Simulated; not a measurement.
# CuNH2 (singlet): wave-function methods side by side at a displaced geometry (v1), def2-SVP

How much of the correlation energy of CuNH2 (singlet) does each wave-function method recover here?

Computed with an electronic-structure code, Gaussian basis. Level: def2-SVP, core rule «outside noble gas», up to 10 orbitals frozen.

Plan: UHF; CCSD(T) on RHF; CCSD(T) on UHF; CISD; CCSDT(Q) on RHF.

16 further runs of the same task are left out: 6 for a known fault of the program, 6 that didn't finish, 4 set aside as unsound or not needed.

**1. The system**

The geometry is a PBE0/def2-TZVP stationary point (not a proven minimum) with its atoms shifted at random (size 0.040 Å).

4 atoms, charge 0, spin multiplicity 1.

Atoms are counted from 1 here; the program's logs count them from 0.

Bond lengths: Cu1–N2 1.799 Å, N2–H3 1.078 Å, N2–H4 1.016 Å. Angles: Cu1–N2–H3 123.2°, Cu1–N2–H4 124.5°, H3–N2–H4 112.3°.

In the tables R marks a restricted determinant and U an unrestricted one; energies count from the table's Hartree-Fock row.

**2. UHF**

Input file in.yaml:

```yaml
crystal:
  periodic: [false, false, false]
  atoms:
    - {symbol: Cu, position_ang: [0.000255, 0.002544, 0.377074]}
    - {symbol: N, position_ang: [-0.000579, -0.013599, -1.422083]}
    - {symbol: H, position_ang: [0.047385, 0.882265, -2.020397]}
    - {symbol: H, position_ang: [-0.055392, -0.853657, -1.990594]}
basis:
  gaussian: {orbitals: def2-SVP}
magnetization: {spin_polarized: true, initial_magnetization: 0}
hamiltonian: {xc: hf}
output: {orbitals: {seedname: orbitals}}
```

On the command line:

```sh
$ dft run in.yaml --threads 1 --pin off --events-out ev --progress --plain --max-ram 2393MiB
```

The log of the run:

```text
Functional definition: HF
  name "HF"
  cite "Fock, Z. Phys. 61, 126 (1930) doi:10.1007/BF01340294"
  parent pbe
  exchange = exact_x
  correlation = 0
593 factors; integrals over basis functions are off by at most 1.2e-3 eV
mean field evaluation 1: about -46097.1328 eV, gradient 3.8e1 eV
mean field evaluation 2: about -46097.2485 eV, gradient 3.8e1 eV
mean field evaluation 4: about -46102.0293 eV, gradient 3.3e0 eV
mean field evaluation 8: about -46102.1300 eV, gradient 9.2e-2 eV
mean field evaluation 16: about -46101.7678 eV, gradient 2.4e0 eV
mean field evaluation 32: about -46102.2450 eV, gradient 3.6e-4 eV
mean field evaluation 64: about -46095.0377 eV, gradient 2.8e1 eV
mean field evaluation 96: about -46101.9006 eV, gradient 5.5e-1 eV
mean field evaluation 128: about -46101.5698 eV, gradient 1.2e0 eV
mean field evaluation 160: about -46097.4291 eV, gradient 4.3e1 eV
mean field evaluation 192: about -46101.5783 eV, gradient 2.2e-1 eV
mean field evaluation 224: about -46102.2075 eV, gradient 4.4e-1 eV
mean field evaluation 256: about -46099.4573 eV, gradient 6.4e-1 eV
mean field evaluation 288: about -46101.9623 eV, gradient 3.7e0 eV
mean field -46102.24498328 eV, -1694.2262539117 hartree, gradient 1.1e-5 eV, S^2 0.932898; 4 other end points of the search recorded, 0 dependent functions left out
reference -46102.24498328 eV, -1694.2262539117 hartree; 19, 19 occupied and 36, 36 virtual orbitals, 593 factors
Total energy: -46102.24498328 eV, -1694.2262539117 hartree
```

Run time: 6.5 s. Hardware: 1 thread of Arm Neoverse N1, shared host.

From the report: ⟨S²⟩ of the determinant 0.933 (pure singlet: 0.00). The determinant is far from a pure spin state, so its energy mixes those of several spin states (harmless only where they are near-degenerate, as at dissociation).


**3. CCSD(T) on RHF**

Edit in.yaml of step 2 so:

```diff
@@ -9,4 +9,3 @@
   gaussian: {orbitals: def2-SVP}
-magnetization: {spin_polarized: true, initial_magnetization: 0}
-hamiltonian: {xc: hf}
-output: {orbitals: {seedname: orbitals}}
+magnetization: {spin_polarized: false}
+correlation: {method: ccsd_t, electrons: outside_noble_gas}
```

Same command.

The log of the run (excerpt; [...] marks lines left out):

```text
Functional definition: HF
  name "HF"
  cite "Fock, Z. Phys. 61, 126 (1930) doi:10.1007/BF01340294"
  parent pbe
[...]
593 factors; integrals over basis functions are off by at most 1.2e-3 eV
[...]
mean field -46102.13024384 eV, -1694.2220373149 hartree, gradient 2.9e-6 eV, S^2 0.000000; 0 other end points of the search recorded, 0 dependent functions left out
10 core orbitals not correlated: weight in the atoms' cores, before any rotation towards them, 1.000 or more for the frozen orbitals, at most 0.000 for the correlated occupied ones
reference -46102.13024384 eV, -1694.2220373149 hartree; 9, 9 occupied and 36, 36 virtual orbitals, 593 factors
second order -13.35959597 eV of doubles, -0.00000000 eV of singles
cycle   1  -12.00482900 eV  change     1.4e0 eV  update   1.4e-1
[...]
cycle  16  -12.67962548 eV  change   -1.6e-5 eV  update   1.2e-5
perturbative correction -0.46654936 eV, -0.0171453729 hartree
Total energy: -46115.27641868 eV, -1694.7051503296 hartree
```

Wall time 2.3 s (1 thread of Arm Neoverse N1, shared host).

From the report: correlation -13.1462 eV; T1 0.041; largest double amplitude 0.05.

**4. CCSD(T) on UHF**

Edit in.yaml of step 3 so:

```diff
@@ -9,3 +9,3 @@
   gaussian: {orbitals: def2-SVP}
-magnetization: {spin_polarized: false}
+magnetization: {spin_polarized: true, initial_magnetization: 0}
 correlation: {method: ccsd_t, electrons: outside_noble_gas}
```

Launched as before.

The log of the run (excerpt; [...] marks lines left out):

```text
Functional definition: HF
  name "HF"
  cite "Fock, Z. Phys. 61, 126 (1930) doi:10.1007/BF01340294"
  parent pbe
[...]
593 factors; integrals over basis functions are off by at most 1.2e-3 eV
[...]
mean field -46102.24498328 eV, -1694.2262539117 hartree, gradient 7.3e-6 eV, S^2 0.932898; 27 other end points of the search recorded, 0 dependent functions left out
determinant -46102.24498328 eV, -1694.2262539117 hartree, with singles and doubles -46113.33495243 eV, -1694.6338027608 hartree
determinant -46102.13024384 eV, -1694.2220373149 hartree, with singles and doubles -46114.80202603 eV, -1694.6877167211 hartree
determinant -46101.93119789 eV, -1694.2147225110 hartree, with singles and doubles -46114.69759152 eV, -1694.6838788237 hartree
determinant -46101.90772103 eV, -1694.2138597526 hartree, with singles and doubles -46113.20169849 eV, -1694.6289057688 hartree
[...]
determinant -46099.46339293 eV, -1694.1240323517 hartree, with singles and doubles -46109.83820462 eV, -1694.5052996491 hartree
determinant -46102.24498328 eV, -1694.2262539117 hartree, with singles and doubles -46112.77767730 eV, -1694.6133232774 hartree
determinant -46102.13024384 eV, -1694.2220373149 hartree, with singles and doubles -46114.80985593 eV, -1694.6880044648 hartree
determinant -46101.93119789 eV, -1694.2147225110 hartree, with singles and doubles -46114.76389917 eV, -1694.6863155850 hartree
10 core orbitals not correlated: weight in the atoms' cores, before any rotation towards them, 1.000 or more for the frozen orbitals, at most 0.000 for the correlated occupied ones
reference -46102.13024384 eV, -1694.2220373149 hartree; 9, 9 occupied and 36, 36 virtual orbitals, 593 factors
second order -13.35959597 eV of doubles, -0.00000000 eV of singles
cycle   1  -12.67961372 eV  change   -1.6e-6 eV  update   5.4e-6
perturbative correction -0.46654882 eV, -0.0171453530 hartree
Total energy: -46115.27640638 eV, -1694.7051498775 hartree
```

It took 94 s on 1 thread of Arm Neoverse N1, shared host.

From the report: ⟨S²⟩ of the determinant 0.000 (pure singlet: 0.00); correlation -13.1462 eV; T1 0.041; largest double amplitude 0.05.

**5. CISD**

Edit in.yaml of step 4 so:

```diff
@@ -9,3 +9,2 @@
   gaussian: {orbitals: def2-SVP}
-magnetization: {spin_polarized: true, initial_magnetization: 0}
-correlation: {method: ccsd_t, electrons: outside_noble_gas}
+correlation: {active_space: {ras: {orbitals: [9, 0, 36], electrons: 18, max_holes: 2, max_particles: 2}, fixed_orbitals: true}}
```

The command is unchanged.

The log of the run:

```text
Functional definition: HF
  name "HF"
  cite "Fock, Z. Phys. 61, 126 (1930) doi:10.1007/BF01340294"
  parent pbe
  exchange = exact_x
  correlation = 0
593 factors; integrals over basis functions are off by at most 1.2e-3 eV
mean field evaluation 1: about -46097.1328 eV, gradient 5.4e1 eV
mean field evaluation 2: about -46097.2485 eV, gradient 5.4e1 eV
mean field evaluation 4: about -46102.0293 eV, gradient 4.7e0 eV
mean field evaluation 8: about -46102.1275 eV, gradient 5.3e-1 eV
mean field -46102.13024384 eV, -1694.2220373149 hartree, gradient 2.9e-6 eV, S^2 0.000000; 0 other end points of the search recorded, 0 dependent functions left out
reference -46102.13024384 eV, -1694.2220373149 hartree; 19, 19 occupied and 36, 36 virtual orbitals, 593 factors
state -46113.64655960 eV, -1694.6452541129 hartree
Total energy: -46113.64655960 eV, -1694.6452541129 hartree
```

Wall time 11 s (1 thread of Arm Neoverse N1, shared host).

From the report: 150,985 determinants.

**6. CCSDT(Q) on RHF**

Edit in.yaml of step 5 so:

```diff
@@ -9,2 +9,3 @@
   gaussian: {orbitals: def2-SVP}
-correlation: {active_space: {ras: {orbitals: [9, 0, 36], electrons: 18, max_holes: 2, max_particles: 2}, fixed_orbitals: true}}
+magnetization: {spin_polarized: false}
+correlation: {method: ccsdt_q, electrons: outside_noble_gas}
```

The command is unchanged.

The log of the run (excerpt; [...] marks lines left out):

```text
Functional definition: HF
  name "HF"
  cite "Fock, Z. Phys. 61, 126 (1930) doi:10.1007/BF01340294"
  parent pbe
[...]
1043 factors; integrals over basis functions are off by at most 2.0e-7 eV
[...]
mean field -46102.13053109 eV, -1694.2220478712 hartree, gradient 3.3e-6 eV, S^2 0.000000; 0 other end points of the search recorded, 0 dependent functions left out
10 core orbitals not correlated: weight in the atoms' cores, before any rotation towards them, 1.000 or more for the frozen orbitals, at most 0.000 for the correlated occupied ones
reference -46102.13053109 eV, -1694.2220478712 hartree; 9, 9 occupied and 36, 36 virtual orbitals, 1043 factors
second order -13.35962621 eV of doubles, -0.00000000 eV of singles
cycle   1  -12.00481942 eV  change     1.4e0 eV  update   1.6e-1
[...]
cycle  24  -13.16637540 eV  change   -9.6e-7 eV  update   2.1e-6
perturbative correction 0.03830380 eV, 0.0014076385 hartree
Total energy: -46115.25860270 eV, -1694.7044956043 hartree
```

It took 2.7 min on 1 thread of Arm Neoverse N1, shared host; peak memory 0.65 GiB.

From the report: correlation -13.1281 eV; T1 0.035; largest double amplitude 0.05.

**7. All levels against the top one**

No level here is safe as a reference; RCCSDT(Q) serves as a yardstick only. Rows without a time come out of other runs: HF, MP2 and CCSD of CCSD(T), CCSDT of CCSDT(Q).

Differences are taken before rounding.

```csv
method,energy from the lowest RHF (meV),from RCCSDT(Q) (meV),time
RHF,0.0,+13128.4,
UHF,-114.7,+13013.6,6.5 s
RMP2,-13359.6,-231.2,
CISD,-11516.3,+1612.0,11 s
RCCSD,-12679.6,+448.7,
RCCSD(T),-13146.2,-17.8,2.3 s
RCCSDT,-13166.7,-38.3,
RCCSDT(Q),-13128.4,0,2.7 min
```

Not comparable, so not listed: CCSD(T) on UHF (they don't share determinant, frozen orbitals or solution with the rows shown, or repeat one).

**8. Summary of results**

```
                      quantity        value
RCCSDT(Q) below the RHF energy  -13.1284 eV
           RMP2 from RCCSDT(Q)   -231.2 meV
          RCCSD from RCCSDT(Q)   +448.7 meV
       RCCSD(T) from RCCSDT(Q)    -17.8 meV
                 T1 diagnostic        0.041
```

In words: RCCSD(T) lands -17.8 meV from the yardstick (0.1 % of the correlation energy). 
